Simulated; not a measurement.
# LuBW3: one candidate of a structure search, part 2 of 3

The task: take a trial cell of LuBW3 to zero force and stress.

DFT PBE, scalar-relativistic, plane waves, PAW. The steps go on from the part before.

## 3. A loose first relaxation

The input, input.yaml:

```yaml
crystal:
  lattice:
    - [2.89943938, 1.67399211, 2.39397643]
    - [-2.89943938, 1.67399211, 2.39397643]
    - [0.0, -3.34798421, 2.39397643]
  atoms:
    - { symbol: Lu, position: [0.045418, 0.045418, 0.045418] }
    - { symbol: B, position: [0.55081397, 0.55081397, 0.55081397] }
    - { symbol: W, position: [0.086918, 0.59592998, 0.59592998] }
    - { symbol: W, position: [0.59592998, 0.59592998, 0.086918] }
    - { symbol: W, position: [0.59592998, 0.086918, 0.59592998] }
basis:
  ecutwfc: 420
kpoints:
  mp_grid: { grid: [6, 6, 6] }
hamiltonian:
  xc: pbe
scf:
  occupations: { method: gaussian, width: 0.1 }
  lower_state_search: "off"
output:
  forces: true
  stress: true
  eigenvalues: true
relax:
  adjacent_minimum: "off"
  f_tol: 0.04
  max_steps: 70
  cell: { stress_tol: 0.4 }
```

Command:

```console
> dft run input.yaml --threads 1 --pin off --max-ram 2560MiB --backend cpu --events-out ev --progress --plain --runs-dir out
```

Log:

```text
Warning: RAYON_NUM_THREADS=1 ignored (pool sized by the plan → 1); use --threads N
Engine: dft, aarch64-unknown-linux-gnu
Pseudopotentials: kind: paw
Pseudopotential: Lu, paw, valence charge 25, recommended cutoff 420 eV (normal), Lu.paw
Pseudopotential: B, paw, valence charge 3, recommended cutoff 420 eV (normal), B.paw
Pseudopotential: W, paw, valence charge 14, recommended cutoff 420 eV (normal), W.paw
Functional definition: PBE
  parameter kappa = 0.804
  parameter beta = 0.06672455060314922
  exchange = pbe_x(kappa = kappa, mu = beta*pi^2/3)
  correlation = pbe_c(beta = beta)
Crystal: 5 atoms, lattice volume = 69.717 Å³
Basis set: ecut = 420 eV, 1359 PW (Γ), exchange–correlation on 60×60×60 points (8 copies of the dense FFT grid, shifted against one another)
Bands: 42, of which v1, the nominal top of the filled ones, is band 35 counted from 1 (34 counted from 0)
Symmetry: 6 space group operations
Space group: R3m (ITA 160), of the structure as read, at distance tolerance 4.1e-5 Å
k-points: 32 of 216 (time reversal used)
Non-local potential: Lu, projectors of the file, l = 0: 3, l = 1: 2, l = 2: 2, l = 3: 3
Non-local potential: B, projectors of the file, l = 0: 2, l = 1: 2, l = 2: 1
Non-local potential: W, projectors of the file, l = 0: 3, l = 1: 2, l = 2: 2, l = 3: 1
PAW form: soft (Blöchl's): semilocal exchange-correlation on the pseudo side does not see the compensation charge
PAW one-centre angular grid: Lu, 590 points (default); XC on 64 Gauss nodes
PAW one-centre angular grid: B, 110 points (default); XC on 64 Gauss nodes
PAW one-centre angular grid: W, 590 points (default); XC on 64 Gauss nodes
Initial density: superposition of atomic densities (neutral atoms: chi_scale 0, normalization atom), corrected by the library's trained network
Initial wavefunctions: pseudopotential atomic-orbital guess
Functional: x = pbe(κ = 0.804, μ = 0.2195149727645171), c = pbe(β = 0.06672455060314922)
SCF iter   1: F=—  HF=-46038.239461 eV  |F-HF|=—  |Δ(HF+E_count)|=         —  Δρ=9.31e-3  dr2=8.87e-2  ethr=1.77e-3  ⟨swp⟩=6.3  Hψ=6419  notcnv=0
preconditioner: auto → Kerker (q_TF=auto, 2.730 Å⁻¹)  [metal: Δε(μ)=0.051 eV  Ē_g=8.888 eV  σ=0.100 eV  W_gap=0.27  n_scr=26 (ndim 8)  ℏωp=29.5 eV  f_vac=0.000  D(μ)=2.60/eV (n_scr^D=18)]
SCF iter   2: F=—  HF=-46038.223317 eV  |F-HF|=—  |Δ(HF+E_count)|=   1.61e-2  Δρ=5.52e-3  dr2=3.38e-2  ethr=1.27e-4  ⟨swp⟩=2.0  Hψ=2257  notcnv=0  defer=2
SCF iter   3: F=—  HF=-46038.215937 eV  |F-HF|=—  |Δ(HF+E_count)|=   7.38e-3  Δρ=1.79e-3  dr2=1.87e-3  ethr=4.83e-5  ⟨swp⟩=2.2  Hψ=2058  notcnv=0  defer=2
SCF iter   4: F=—  HF=-46038.214455 eV  |F-HF|=—  |Δ(HF+E_count)|=   1.48e-3  Δρ=8.49e-4  dr2=3.81e-4  ethr=2.67e-6  ⟨swp⟩=3.0  Hψ=2807  notcnv=0  defer=2
SCF iter   5: F=—  HF=-46038.214339 eV  |F-HF|=—  |Δ(HF+E_count)|=   1.15e-4  Δρ=1.94e-4  dr2=3.98e-5  ethr=5.45e-7  ⟨swp⟩=2.0  Hψ=2411  notcnv=0  defer=7
SCF iter   6: F=—  HF=-46038.214338 eV  |F-HF|=—  |Δ(HF+E_count)|=   8.87e-7  Δρ=4.15e-5  dr2=8.53e-7  ethr=5.69e-8  ⟨swp⟩=2.1  Hψ=2113  notcnv=0  defer=7
SCF iter   7: F=—  HF=-46038.214338 eV  |F-HF|=—  |Δ(HF+E_count)|=   1.39e-7  Δρ=1.47e-5  dr2=1.53e-7  ethr=1.43e-10  ⟨swp⟩=13.6  Hψ=9556  notcnv=0
SCF iter   8: F=-46038.214338 eV  HF=-46038.214338 eV  |F-HF|=1.80e-8  |Δ(HF+E_count)|=   6.71e-8  Δρ=2.61e-6  dr2=3.90e-9  ethr=1.43e-10  ⟨swp⟩=6.2  Hψ=6224  notcnv=0
SCF 1 converged in 8 iterations: F = -46038.214338 eV  dr2 = 3.90e-9
relax step   1: F+E_penalty+E_count = -46038.21433824 eV  Δ(F+E_penalty+E_count) = +0.000e0 eV  max|allowed force component| = 5.784e0 eV/Å  Δτ_max = 0.0000 Å  P = +49.743 GPa  Ω = 69.717 Å³  (8 SCF iters, dr2 threshold 1.00e-7 eV, accepted)
Crystal: 5 atoms, lattice volume = 78.185 Å³
Basis set: ecut = 420 eV, 1551 PW (Γ), exchange–correlation on 60×60×60 points (8 copies of the dense FFT grid, shifted against one another)
Initial density: handed on by an earlier stage of this run
Initial wavefunctions: those handed on with the density
iter 1 solved again at ethr=2.18e-3 eV; its pass at ethr=3.10e-3 eV (dr2=1.53e0 eV) is discarded
SCF iter   1: F=—  HF=-46041.403722 eV  |F-HF|=—  |Δ(HF+E_count)|=         —  Δρ=3.41e-2  dr2=1.53e0  ethr=2.18e-3  ⟨swp⟩=1.1  Hψ=10103  notcnv=0
preconditioner: auto → Kerker (q_TF=auto, 2.678 Å⁻¹)  [metal: Δε(μ)=0.053 eV  Ē_g=8.549 eV  σ=0.100 eV  W_gap=0.29  n_scr=26 (ndim 8)  ℏωp=27.9 eV  f_vac=0.000  D(μ)=3.09/eV (n_scr^D=26)]
SCF iter   2: F=—  HF=-46041.098333 eV  |F-HF|=—  |Δ(HF+E_count)|=   3.05e-1  Δρ=1.77e-2  dr2=5.13e-1  ethr=2.18e-3  ⟨swp⟩=3.2  Hψ=2563  notcnv=0
SCF iter   3: F=—  HF=-46040.969453 eV  |F-HF|=—  |Δ(HF+E_count)|=   1.29e-1  Δρ=8.64e-3  dr2=4.10e-2  ethr=7.33e-4  ⟨swp⟩=3.2  Hψ=3527  notcnv=0  defer=54
SCF iter   4: F=—  HF=-46040.954949 eV  |F-HF|=—  |Δ(HF+E_count)|=   1.45e-2  Δρ=5.47e-3  dr2=1.71e-2  ethr=5.85e-5  ⟨swp⟩=3.1  Hψ=3451  notcnv=0  defer=54
SCF iter   5: F=—  HF=-46040.948084 eV  |F-HF|=—  |Δ(HF+E_count)|=   6.86e-3  Δρ=1.45e-3  dr2=3.17e-3  ethr=2.44e-5  ⟨swp⟩=3.0  Hψ=2869  notcnv=0  defer=54
SCF iter   6: F=—  HF=-46040.947083 eV  |F-HF|=—  |Δ(HF+E_count)|=   1.00e-3  Δρ=7.69e-4  dr2=5.28e-4  ethr=4.53e-6  ⟨swp⟩=3.2  Hψ=2976  notcnv=0  defer=54
SCF iter   7: F=—  HF=-46040.946929 eV  |F-HF|=—  |Δ(HF+E_count)|=   1.55e-4  Δρ=1.09e-4  dr2=1.76e-5  ethr=7.54e-7  ⟨swp⟩=3.0  Hψ=2643  notcnv=0  defer=54
SCF iter   8: F=—  HF=-46040.946972 eV  |F-HF|=—  |Δ(HF+E_count)|=   4.37e-5  Δρ=2.37e-5  dr2=4.54e-7  ethr=7.14e-10  ⟨swp⟩=15.5  Hψ=12817  notcnv=0
SCF iter   9: F=-46040.946972 eV  HF=-46040.946972 eV  |F-HF|=7.91e-8  |Δ(HF+E_count)|=   3.49e-8  Δρ=9.20e-6  dr2=3.81e-8  ethr=6.48e-10  ⟨swp⟩=7.0  Hψ=8269  notcnv=0
SCF 2 converged in 9 iterations: F = -46040.946972 eV  dr2 = 3.81e-8
relax step   2: F+E_penalty+E_count = -46040.94697226 eV  Δ(F+E_penalty+E_count) = -2.733e0 eV  max|allowed force component| = 3.051e0 eV/Å  Δτ_max = 0.1949 Å  P = +9.770 GPa  Ω = 78.185 Å³  energy of the carried Pulay correction = -5.868e-3 eV  (9 SCF iters, dr2 threshold 5.00e-7 eV, accepted)
Crystal: 5 atoms, lattice volume = 80.512 Å³
Basis set: ecut = 420 eV, 1563 PW (Γ), exchange–correlation on 60×60×60 points (8 copies of the dense FFT grid, shifted against one another)
iter 1 solved again at ethr=1.59e-4 eV; its pass at ethr=3.10e-3 eV (dr2=1.12e-1 eV) is discarded
SCF iter   1: F=—  HF=-46041.296430 eV  |F-HF|=—  |Δ(HF+E_count)|=         —  Δρ=1.06e-2  dr2=1.11e-1  ethr=1.59e-4  ⟨swp⟩=2.4  Hψ=8996  notcnv=0
preconditioner: auto → Kerker (q_TF=auto, 2.665 Å⁻¹)  [metal: Δε(μ)=0.011 eV  Ē_g=8.399 eV  σ=0.100 eV  W_gap=0.06  n_scr=26 (ndim 8)  ℏωp=27.5 eV  f_vac=0.000  D(μ)=2.87/eV (n_scr^D=26)]
SCF iter   2: F=—  HF=-46041.272115 eV  |F-HF|=—  |Δ(HF+E_count)|=   2.43e-2  Δρ=5.54e-3  dr2=3.33e-2  ethr=1.58e-4  ⟨swp⟩=3.4  Hψ=2348  notcnv=0
SCF iter   3: F=—  HF=-46041.261575 eV  |F-HF|=—  |Δ(HF+E_count)|=   1.05e-2  Δρ=1.80e-3  dr2=1.74e-3  ethr=4.75e-5  ⟨swp⟩=3.0  Hψ=3227  notcnv=0
SCF iter   4: F=—  HF=-46041.261339 eV  |F-HF|=—  |Δ(HF+E_count)|=   2.36e-4  Δρ=6.71e-4  dr2=2.98e-4  ethr=2.49e-6  ⟨swp⟩=3.0  Hψ=3378  notcnv=0
SCF iter   5: F=—  HF=-46041.261160 eV  |F-HF|=—  |Δ(HF+E_count)|=   1.79e-4  Δρ=2.56e-4  dr2=5.57e-5  ethr=4.26e-7  ⟨swp⟩=3.1  Hψ=3418  notcnv=0
SCF iter   6: F=—  HF=-46041.261131 eV  |F-HF|=—  |Δ(HF+E_count)|=   2.93e-5  Δρ=1.28e-4  dr2=1.61e-5  ethr=7.96e-8  ⟨swp⟩=3.0  Hψ=3207  notcnv=0  defer=1
SCF iter   7: F=—  HF=-46041.261128 eV  |F-HF|=—  |Δ(HF+E_count)|=   2.32e-6  Δρ=4.01e-5  dr2=8.76e-7  ethr=2.29e-8  ⟨swp⟩=3.0  Hψ=3004  notcnv=0  defer=1
SCF iter   8: F=-46041.261128 eV  HF=-46041.261128 eV  |F-HF|=3.30e-8  |Δ(HF+E_count)|=   1.32e-7  Δρ=9.41e-6  dr2=5.19e-8  ethr=7.14e-10  ⟨swp⟩=10.9  Hψ=9000  notcnv=0
SCF 3 converged in 8 iterations: F = -46041.261128 eV  dr2 = 5.19e-8
relax step   3: F+E_penalty+E_count = -46041.26112820 eV  Δ(F+E_penalty+E_count) = -3.142e-1 eV  max|allowed force component| = 1.209e0 eV/Å  Δτ_max = 0.0493 Å  P = +2.167 GPa  Ω = 80.512 Å³  energy of the carried Pulay correction = -7.365e-3 eV  (8 SCF iters, dr2 threshold 5.00e-7 eV, accepted)
Crystal: 5 atoms, lattice volume = 81.502 Å³
Basis set: ecut = 420 eV, 1575 PW (Γ), exchange–correlation on 60×60×60 points (8 copies of the dense FFT grid, shifted against one another)
iter 1 solved again at ethr=9.60e-5 eV; its pass at ethr=3.10e-3 eV (dr2=6.72e-2 eV) is discarded
SCF iter   1: F=—  HF=-46041.332533 eV  |F-HF|=—  |Δ(HF+E_count)|=         —  Δρ=8.76e-3  dr2=6.83e-2  ethr=9.60e-5  ⟨swp⟩=3.0  Hψ=8716  notcnv=0
preconditioner: auto → Kerker (q_TF=auto, 2.660 Å⁻¹)  [metal: Δε(μ)=0.021 eV  Ē_g=8.397 eV  σ=0.100 eV  W_gap=0.12  n_scr=26 (ndim 8)  ℏωp=27.3 eV  f_vac=0.000  D(μ)=2.81/eV (n_scr^D=18)]
SCF iter   2: F=—  HF=-46041.318753 eV  |F-HF|=—  |Δ(HF+E_count)|=   1.38e-2  Δρ=5.50e-3  dr2=3.04e-2  ethr=9.60e-5  ⟨swp⟩=1.9  Hψ=1500  notcnv=0
SCF iter   3: F=—  HF=-46041.313618 eV  |F-HF|=—  |Δ(HF+E_count)|=   5.14e-3  Δρ=2.40e-3  dr2=4.27e-3  ethr=4.34e-5  ⟨swp⟩=3.1  Hψ=3207  notcnv=0
SCF iter   4: F=—  HF=-46041.312786 eV  |F-HF|=—  |Δ(HF+E_count)|=   8.32e-4  Δρ=7.27e-4  dr2=4.09e-4  ethr=6.10e-6  ⟨swp⟩=3.0  Hψ=2935  notcnv=0
SCF iter   5: F=—  HF=-46041.312646 eV  |F-HF|=—  |Δ(HF+E_count)|=   1.40e-4  Δρ=7.11e-4  dr2=2.85e-4  ethr=5.84e-7  ⟨swp⟩=3.1  Hψ=3301  notcnv=0
SCF iter   6: F=—  HF=-46041.312525 eV  |F-HF|=—  |Δ(HF+E_count)|=   1.21e-4  Δρ=2.86e-4  dr2=3.73e-5  ethr=4.07e-7  ⟨swp⟩=3.2  Hψ=2907  notcnv=0
SCF iter   7: F=—  HF=-46041.312510 eV  |F-HF|=—  |Δ(HF+E_count)|=   1.50e-5  Δρ=8.17e-5  dr2=8.34e-6  ethr=5.33e-8  ⟨swp⟩=3.0  Hψ=3080  notcnv=0
SCF iter   8: F=—  HF=-46041.312508 eV  |F-HF|=—  |Δ(HF+E_count)|=   1.97e-6  Δρ=5.27e-5  dr2=3.38e-6  ethr=1.19e-8  ⟨swp⟩=2.7  Hψ=2510  notcnv=0
SCF iter   9: F=-46041.312507 eV  HF=-46041.312507 eV  |F-HF|=1.55e-7  |Δ(HF+E_count)|=   8.93e-7  Δρ=1.12e-5  dr2=1.86e-7  ethr=7.14e-10  ⟨swp⟩=8.8  Hψ=10338  notcnv=0
SCF 4 converged in 9 iterations: F = -46041.312507 eV  dr2 = 1.86e-7
relax step   4: F+E_penalty+E_count = -46041.31250720 eV  Δ(F+E_penalty+E_count) = -5.138e-2 eV  max|allowed force component| = 1.772e-2 eV/Å  Δτ_max = 0.0965 Å  P = -0.569 GPa  Ω = 81.502 Å³  energy of the carried Pulay correction = -7.989e-3 eV  (9 SCF iters, dr2 threshold 5.00e-7 eV, accepted)
Crystal: 5 atoms, lattice volume = 81.242 Å³
iter 1 solved again at ethr=1.26e-6 eV; its pass at ethr=3.10e-3 eV (dr2=8.79e-4 eV) is discarded
SCF iter   1: F=—  HF=-46041.313862 eV  |F-HF|=—  |Δ(HF+E_count)|=         —  Δρ=1.00e-3  dr2=8.10e-4  ethr=1.26e-6  ⟨swp⟩=3.1  Hψ=7862  notcnv=0
preconditioner: auto → Kerker (q_TF=auto, 2.661 Å⁻¹)  [metal: Δε(μ)=0.057 eV  Ē_g=8.416 eV  σ=0.100 eV  W_gap=0.29  n_scr=26 (ndim 8)  ℏωp=27.3 eV  f_vac=0.000  D(μ)=2.82/eV (n_scr^D=18)]
SCF iter   2: F=—  HF=-46041.313689 eV  |F-HF|=—  |Δ(HF+E_count)|=   1.73e-4  Δρ=5.54e-4  dr2=2.63e-4  ethr=1.16e-6  ⟨swp⟩=2.1  Hψ=2029  notcnv=0
SCF iter   3: F=—  HF=-46041.313643 eV  |F-HF|=—  |Δ(HF+E_count)|=   4.53e-5  Δρ=1.98e-4  dr2=1.74e-5  ethr=3.76e-7  ⟨swp⟩=3.0  Hψ=2946  notcnv=0
SCF iter   4: F=—  HF=-46041.313651 eV  |F-HF|=—  |Δ(HF+E_count)|=   7.34e-6  Δρ=1.17e-4  dr2=8.79e-6  ethr=2.49e-8  ⟨swp⟩=3.1  Hψ=3430  notcnv=0
SCF iter   5: F=—  HF=-46041.313640 eV  |F-HF|=—  |Δ(HF+E_count)|=   1.12e-5  Δρ=6.93e-5  dr2=2.62e-6  ethr=1.26e-8  ⟨swp⟩=3.1  Hψ=2784  notcnv=0
SCF iter   6: F=-46041.313639 eV  HF=-46041.313639 eV  |F-HF|=3.80e-8  |Δ(HF+E_count)|=   5.32e-7  Δρ=1.07e-5  dr2=6.10e-8  ethr=7.14e-10  ⟨swp⟩=8.5  Hψ=10258  notcnv=0
SCF 5 converged in 6 iterations: F = -46041.313639 eV  dr2 = 6.10e-8
relax step   5: F+E_penalty+E_count = -46041.31363902 eV  Δ(F+E_penalty+E_count) = -1.132e-3 eV  max|allowed force component| = 1.178e-3 eV/Å  Δτ_max = 0.0058 Å  P = +0.082 GPa  Ω = 81.242 Å³  energy of the carried Pulay correction = -7.826e-3 eV  (6 SCF iters, dr2 threshold 5.00e-7 eV, accepted)
Initial wavefunctions: pseudopotential atomic-orbital guess (no wavefunctions were taken with the density)
iter 1 solved again at ethr=5.40e-8 eV; its pass at ethr=3.10e-3 eV (dr2=3.78e-5 eV) is discarded
SCF iter   1: F=—  HF=-46041.323169 eV  |F-HF|=—  |Δ(HF+E_count)|=         —  Δρ=4.76e-4  dr2=1.77e-5  ethr=5.40e-8  ⟨swp⟩=4.8  Hψ=11119  notcnv=0
preconditioner: auto → Kerker (q_TF=auto, 2.661 Å⁻¹)  [metal: Δε(μ)=0.059 eV  Ē_g=8.412 eV  σ=0.100 eV  W_gap=0.30  n_scr=26 (ndim 8)  ℏωp=27.3 eV  f_vac=0.000  D(μ)=2.82/eV (n_scr^D=18)]
SCF iter   2: F=—  HF=-46041.323290 eV  |F-HF|=—  |Δ(HF+E_count)|=   1.20e-4  Δρ=2.60e-4  dr2=8.77e-6  ethr=2.53e-8  ⟨swp⟩=3.0  Hψ=2422  notcnv=0
SCF iter   3: F=—  HF=-46041.323317 eV  |F-HF|=—  |Δ(HF+E_count)|=   2.74e-5  Δρ=1.46e-4  dr2=1.75e-6  ethr=1.25e-8  ⟨swp⟩=2.3  Hψ=2582  notcnv=0
SCF iter   4: F=—  HF=-46041.323333 eV  |F-HF|=—  |Δ(HF+E_count)|=   1.62e-5  Δρ=5.28e-5  dr2=2.32e-7  ethr=2.50e-9  ⟨swp⟩=2.1  Hψ=2341  notcnv=0
SCF iter   5: F=—  HF=-46041.323335 eV  |F-HF|=—  |Δ(HF+E_count)|=   1.74e-6  Δρ=1.23e-5  dr2=1.31e-8  ethr=3.31e-10  ⟨swp⟩=2.1  Hψ=2406  notcnv=0
SCF iter   6: F=-46041.323335 eV  HF=-46041.323335 eV  |F-HF|=1.55e-9  |Δ(HF+E_count)|=   9.00e-8  Δρ=1.84e-6  dr2=4.45e-10  ethr=4.57e-12  ⟨swp⟩=8.3  Hψ=7782  notcnv=0
SCF 6 converged in 6 iterations: F = -46041.323335 eV  dr2 = 4.45e-10
relax step   6: F+E_penalty+E_count = -46041.32333510 eV  Δ(F+E_penalty+E_count) = -9.696e-3 eV  max|allowed force component| = 1.156e-3 eV/Å  Δτ_max = 0.0000 Å  P = +0.133 GPa  Ω = 81.242 Å³  stress off target by 2.63e-1 GPa  SCF on the basis re-selected at this cell (its energy is not comparable with the rows above)  (6 SCF iters)
basis re-selected at this cell: Δ(F+E_penalty+E_count) = -9.696e-3 eV, ΔP = +0.051 GPa vs the last step (what re-selecting the basis moved, of the pressure what is left beyond the Pulay correction that the steps carried, after the strain that the cell walked since its last selection, with what the two solves' SCF thresholds leave and, on support functions, any second-order correction that the steps lacked; it is no measure of the basis error at this ecutwfc). This SCF's stress stands 2.63e-1 GPa from its target on what of the cell is left free (relax.cell.stress_tol is 4.00e-1 GPa) and its largest allowed force component is 1.16e-3 eV/Å (relax.f_tol is 4.00e-2 eV/Å): within both
SCF converged after 6 iterations
Free energy (F): -46041.323335 eV
Harris-Foulkes:  -46041.323335 eV  (|F-HF|=1.55e-9)
Internal energy: -46041.309244 eV  (E = F + TS)
E sigma→0 (E₀):  -46041.316290 eV
Entropy (-TS):   -0.014091 eV (-2.818 meV/atom)
Fermi energy:    18.376978 eV
--- Per-component energies (eV) ---
  E_band       = -220.793905
  E_kinetic    = 1818.925004
  E_local      = -8573.048350  (includes V_loc(G=0)·N_el)
  E_nonlocal   = 588.442882
  E_hartree    = 3491.610448
  E_xc         = -1050.942180
  E_vxc        = -1012.532418  (∫ρ·V_xc dr)
  E_paw        = -33140.033953  (= ΣΔE_a)
  E_vpaw       = -25.802436  (= ΣTr[D̂ρ^β])
  E_aug_tail   = -0.000157  (compensation charges beyond the density's cutoff)
  E_ewald      = -9176.262940
  E_smearing   = -0.014091  (= −TS)
  E_closure    = -0.000000  (closes the sum)
  Σ components = -46041.323335   (vs F -46041.323335, Δ=0.00e0)
--- Forces (eV/Å), atoms counted from 1 ---
  atom   1  Lu    -0.00000000    -0.00000000    -0.00021890
  atom   2  B      0.00000000    -0.00000000    -0.00002549
  atom   3  W      0.00100128     0.00057809     0.00008029
  atom   4  W      0.00000000    -0.00115618     0.00008029
  atom   5  W     -0.00100128     0.00057809     0.00008029
  max |Σ_I F_I| component: 3.51e-6 eV/Å
--- Stress (GPa, compression-positive) ---
        0.068876      -0.000000      -0.000000
       -0.000000       0.068876       0.000000
        0.000000       0.000000       0.262693
  P = ⅓ Tr σ = 0.1335 GPa (1.335 kbar)
--- Band table (eV; the first three rows and the last of 32) ---
  k-point 0: bands = ["-55.2661", "-55.2240", "-55.2240", "-36.4291", "-19.7009", "-19.7009", "-19.6993", "-19.4589", "-19.4565", "-19.4565", "-19.2970", "-19.2970", "-19.2930", "-7.1793", "-7.1779", "-7.1779", "8.0998", "12.5426", "14.5394", "14.5394", "14.7029", "14.7029", "14.7033", "14.7063", "14.7063", "14.7065", "14.7129", "15.0471", "15.0471", "15.0483", "18.0040", "18.0092", "18.0092", "18.5164", "18.5164", "18.5487", "20.1974", "20.1974", "22.1166", "22.6791", "22.6791", "22.6797"]
  k-point 1: bands = ["-55.2636", "-55.2265", "-55.2239", "-36.4291", "-19.6856", "-19.6845", "-19.6745", "-19.4630", "-19.4613", "-19.4585", "-19.3233", "-19.3080", "-19.3050", "-7.1923", "-7.1816", "-7.1807", "8.3614", "12.7893", "14.5592", "14.6522", "14.6805", "14.6974", "14.6977", "14.7024", "14.7026", "14.7542", "14.8744", "15.1791", "15.1791", "15.2180", "16.8519", "17.6843", "17.6848", "18.2504", "18.7924", "18.8116", "19.9785", "20.2424", "21.6295", "22.6807", "22.6880", "22.6884"]
  k-point 2: bands = ["-55.2572", "-55.2329", "-55.2239", "-36.4291", "-19.6488", "-19.6476", "-19.6038", "-19.4777", "-19.4770", "-19.4614", "-19.3973", "-19.3304", "-19.3269", "-7.2197", "-7.1873", "-7.1864", "9.0280", "13.1822", "14.4636", "14.6485", "14.6647", "14.6901", "14.6904", "14.6983", "14.6987", "14.7092", "15.5081", "15.5107", "15.6063", "15.6163", "15.7212", "17.1372", "17.1417", "17.6261", "18.8903", "19.2709", "19.2889", "20.1181", "20.5777", "22.2752", "22.2891", "22.6837"]
  k-point 31: bands = ["-55.2381", "-55.2381", "-55.2377", "-36.4282", "-19.8489", "-19.6621", "-19.6621", "-19.6613", "-19.3272", "-19.3271", "-19.3271", "-19.2822", "-19.2822", "-7.1964", "-7.1951", "-7.1951", "12.1459", "12.1459", "12.1521", "13.0600", "14.5412", "14.7029", "14.7029", "14.7030", "14.7112", "14.7112", "14.7117", "14.7300", "16.8137", "16.8137", "16.8397", "17.7463", "17.7665", "17.7665", "19.1506", "19.1506", "19.1704", "19.1704", "19.1898", "22.1085", "22.1300", "22.1300"]
--- Relaxed structure (5 steps of the walk, 5 accepted, 1 SCFs on fresh bases) ---
  F+E_penalty+E_count = -46041.32333510 eV   max|allowed force component| = 1.156e-3 eV/Å   (the final SCF, on the basis selected at the relaxed cell)
  cell:  # Å, volume = 81.2420 Å³
    - [3.0648304663017236, 1.7694806964780905, 2.496760395286481]
    - [-3.0648304663017236, 1.7694806964780905, 2.496760395286481]
    - [1.1524293939337769e-35, -3.5389613877415087, 2.496760398982175]
  atoms:
    - { symbol: Lu, position: [0.07508727167841371, 0.07508727167841371, 0.07508727167841371] }
    - { symbol: B, position: [0.5748724279491864, 0.5748724279491864, 0.5748724279491866] }
    - { symbol: W, position: [0.07488666459752091, 0.5750817828874392, 0.5750817828874393] }
    - { symbol: W, position: [0.5750817828874393, 0.5750817828874393, 0.07488666459752119] }
    - { symbol: W, position: [0.5750817828874392, 0.07488666459752091, 0.5750817828874393] }
```

Run time: 83 s. Hardware: 1 thread of Arm Neoverse V2, shared host; peak memory 0.39 GiB.

Step by step:

| step | E - E(step 1) (eV/cell) | largest force component (eV/Å) | pressure (GPa) | volume (Å³) |
| --- | --- | --- | --- | --- |
| 1 | 0.0000 | 5.7843 | 49.74 | 69.72 |
| 2 | -2.7326 | 3.0508 | 9.77 | 78.18 |
| 3 | -3.0468 | 1.2088 | 2.17 | 80.51 |
| 4 | -3.0982 | 0.0177 | -0.57 | 81.50 |
| 5 | -3.0993 | 0.0012 | 0.08 | 81.24 |
| 6 | -3.1090 | 0.0012 | 0.13 | 81.24 |

Step 1 is the start. Step 6 repeats the geometry before it on a plane-wave basis chosen anew for that cell, so its energy need not be comparable with the rows above.

Lengths and angles in the start's conventional setting:

|  | before | after | change |
| --- | --- | --- | --- |
| a (Å) | 5.799 | 6.130 | +5.7 % |
| b (Å) | 5.799 | 6.130 | +5.7 % |
| c (Å) | 7.182 | 7.490 | +4.3 % |
| volume (Å³/atom) | 13.94 | 16.25 | +16.5 % |
| shortest distance (Å) | 1.925 | 2.165 | +12.5 % |
| space group (0.01 Å) | R3m | R-3m | changed |

Forces and stress were held to the start's 6 operations: a distortion of lower symmetry was not tested.

(Continued in part 3 of 3.)
